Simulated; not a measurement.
# Lu2Mo3: one candidate of a structure search, part 3 of 3

Where does this trial cell of Lu2Mo3 go when cell and atoms are let free?

DFT PBE, scalar-relativistic, plane waves, PAW. The steps go on from the part before.

## 4. Full relaxation

The end of the coarse run is made exact in the group found at a tolerance of 0.06 Å and reduced to its primitive cell.

input.yaml

```yaml
crystal:
  lattice:
    - [4.841729275, 0.0, 0.0]
    - [0.0, 4.841729275, 0.0]
    - [0.0, 0.0, 4.841729275]
  atoms:
    - { symbol: Lu, position: [0.5, 0.5, 0.5] }
    - { symbol: Lu, position: [0.0, 0.0, 0.0] }
    - { symbol: Mo, position: [0.5, 0.0, 0.0] }
    - { symbol: Mo, position: [0.0, 0.5, 0.0] }
    - { symbol: Mo, position: [0.0, 0.0, 0.5] }
basis:
  ecutwfc: 420
kpoints:
  mp_grid: { grid: [8, 8, 8] }
hamiltonian:
  xc: pbe
scf:
  occupations: { method: gaussian, width: 0.1 }
output:
  forces: true
  stress: true
  eigenvalues: true
  write_density: true
  write_potential: true
  elf: true
  volumetric_format: npy
relax:
  adjacent_minimum: "off"
  f_tol: 0.01
  max_steps: 80
  cell: { stress_tol: 0.05 }
```

The run is started by

```console
dft run input.yaml --threads 1 --pin off --max-ram 2048MiB --backend cpu --events-out ev --progress --plain --runs-dir out
```

Output, shortened:

```text
Warning: RAYON_NUM_THREADS=1 ignored (pool sized by the plan → 1); use --threads N
[...]
Pseudopotentials: kind: paw
Pseudopotential: Lu, paw, valence charge 25, recommended cutoff 420 eV (normal), Lu.paw
Pseudopotential: Mo, paw, valence charge 14, recommended cutoff 420 eV (normal), Mo.paw
Functional definition: PBE
[...]
Crystal: 5 atoms, lattice volume = 113.501 Å³
[...]
  F+E_penalty+E_count = -44323.91267400 eV   max|allowed force component| = 2.467e-29 eV/Å   (the final SCF, on the basis selected at the relaxed cell)
  cell:  # Å, volume = 113.5015 Å³
    - [4.841729275, 0.0, 0.0]
    - [0.0, 4.841729275, 0.0]
    - [0.0, 0.0, 4.841729275]
  atoms:
    - { symbol: Lu, position: [0.5, 0.5, 0.5] }
    - { symbol: Lu, position: [0.0, 0.0, 0.0] }
    - { symbol: Mo, position: [0.5, 0.0, 0.0] }
    - { symbol: Mo, position: [0.0, 0.5, 0.0] }
    - { symbol: Mo, position: [0.0, 0.0, 0.5] }
```

Run time: 40 s. Hardware: 1 thread of Intel Xeon Platinum 8259CL at 2.50GHz (Skylake/Cascade Lake), shared host; peak memory 0.56 GiB.

The steps of the relaxation:

| step | energy from step 1 (eV/cell) | largest force component (eV/Å) | pressure (GPa) | volume (Å³) |
| --- | --- | --- | --- | --- |
| 1 | 0.0000 | 0.0000 | -0.02 | 113.50 |
| 2 | 0.0000 | 0.0000 | -0.02 | 113.50 |

Step 1 is the start. Step 2 repeats the geometry before it on a plane-wave basis chosen anew for that cell, so its energy need not be comparable with the rows above.

|  | before | after | change |
| --- | --- | --- | --- |
| a (Å) | 4.842 | 4.842 | 0.0 % |
| b (Å) | 4.842 | 4.842 | 0.0 % |
| c (Å) | 4.842 | 4.842 | 0.0 % |
| volume (Å³/atom) | 22.70 | 22.70 | 0.0 % |
| shortest distance (Å) | 2.421 | 2.421 | 0.0 % |
| space group (0.01 Å) | Pm-3m | Pm-3m | same |

The run keeps the 48 symmetry operations of the start, so it could not have lowered the symmetry.

Density in a lattice plane of the grid's cell (edges 4.84 and 4.84 Å, at 0.000 of the third edge), which holds Lu and Mo.

Ten even steps from '0' (0.08 e/Å³) to '9' (47.34 e/Å³):
```
652100000011111000000125
221000000000100000000012
000000000000000000000000
000000000000000000000000
000000000000000000000000
000000000000000000000000
000000000000000000000000
110000000000000000000001
111000000000000000000011
111000000000000000000011
111000000000000000000011
110000000000000000000001
000000000000000000000000
000000000000000000000000
000000000000000000000000
000000000000000000000000
000000000000000000000000
221000000000100000000012
652100000011111000000125
973100000011111000000137
```
Columns run along the first of these edges and rows up along the second, over one cell in 24 and 20 even steps from the bottom left corner. Atoms in the plane (fractional): Lu at (0.00, 0.00), Mo at (0.50, 0.00), Mo at (0.00, 0.50).

ELF in the same plane.

Ten even steps from '0' (0.19) to '9' (0.86):
```
999851025776567752015899
998620013577777531002689
775200001246664210000257
220000110001210001100002
000002332100000123320000
321111333210001233311112
665210123322122332101256
787520012332223321002578
467741001222222210014776
147851001222222210015874
467741001222222210014776
787520012332223321002578
665210123322122332101256
321111333210001233311112
000002332100000123320000
220000110001210001100002
775200001246664210000257
998620013577777531002689
999851025776567752015899
999962025763136752026999
```
Columns run along the first of these edges and rows up along the second, over one cell in 24 and 20 even steps from the bottom left corner. Atoms in the plane (fractional): Lu at (0.00, 0.00), Mo at (0.50, 0.00), Mo at (0.00, 0.50).

Both are smooth fields of the valence electrons: close to the nuclei they are not physical.

The highest ELF values outside the cores: 0.52 between the atoms, 2.0 Å from Lu.

## 5. Variant: mp_grid.grid [6, 6, 6]

input.yaml: that of step 4 with these lines changed.

```diff
@@ -14,3 +14,3 @@
 kpoints:
-  mp_grid: { grid: [8, 8, 8] }
+  mp_grid: { grid: [6, 6, 6] }
 hamiltonian:
@@ -21,12 +21,3 @@
   forces: true
+  eigenvalues: true
   stress: true
-  eigenvalues: true
-  write_density: true
-  write_potential: true
-  elf: true
-  volumetric_format: npy
-relax:
-  adjacent_minimum: "off"
-  f_tol: 0.01
-  max_steps: 80
-  cell: { stress_tol: 0.05 }
```

The run is started by

```console
dft run input.yaml --threads 1 --pin off --max-ram 2048MiB --backend cpu --events-out ev --progress --plain --runs-dir out
```

Output, shortened:

```text
Warning: RAYON_NUM_THREADS=1 ignored (pool sized by the plan → 1); use --threads N
[...]
Pseudopotentials: kind: paw
Pseudopotential: Lu, paw, valence charge 25, recommended cutoff 420 eV (normal), Lu.paw
Pseudopotential: Mo, paw, valence charge 14, recommended cutoff 420 eV (normal), Mo.paw
Functional definition: PBE
[...]
Crystal: 5 atoms, lattice volume = 113.501 Å³
[...]
  atom   2  Lu     0.00000000     0.00000000    -0.00000000
  atom   3  Mo    -0.00000000    -0.00000000     0.00000000
  atom   4  Mo     0.00000000     0.00000000    -0.00000000
  atom   5  Mo     0.00000000     0.00000000     0.00000000
[...]
--- Stress (GPa, compression-positive) ---
        0.552947      -0.000000       0.000000
        0.000000       0.552947       0.000000
        0.000000       0.000000       0.552947
  P = ⅓ Tr σ = 0.5529 GPa (5.529 kbar)
--- Band table (eV; the first three rows and the last of 20) ---
[...]
```

Run time: 8.9 s. Hardware: 1 thread of Intel Xeon Platinum 8259CL at 2.50GHz (Skylake/Cascade Lake), shared host; peak memory 0.48 GiB.

```
    run     ending  energy change  pressure (GPa)  gap (eV)  force (eV/Å)  cycles   time
 step 4  converged              0             0.0      0.00          0.00       -   40 s
variant  converged  +3.3 meV/atom             0.6      0.00          0.00       9  8.9 s
```

Changing the k-point mesh moves the energy by +3.3 meV/atom, and the pressure goes from 0.0 to 0.6 GPa. The energy is not variational in the mesh, so the sign tells nothing. These settings are too coarse to quote as the system's properties.

## 6. Summary of results

This closing draws on all 3 parts. Changes of volume or cell count from the first structure of part 1.

| quantity | value |
| --- | --- |
| symmetry at the end (tolerance 0.05 Å) | space group Pm-3m (No. 221) |
| conventional cell | a = 4.842 Å, b = 4.842 Å, c = 4.842 Å, α = 90.00°, β = 90.00°, γ = 90.00° |
| volume | 22.70 Å³/atom |
| energy over the elements | +1.81 eV/atom |
| gap on the mesh | none (metal) |

The space group Pm-3m (No. 221) is kept, and the volume per atom grows by 11.9 % from the first guess. The formation energy is positive, so the separate elements lie lower. No finished test with a distortion of lower symmetry is shown, so the end may be a saddle point. The runs treat Lu without spin-orbit coupling.
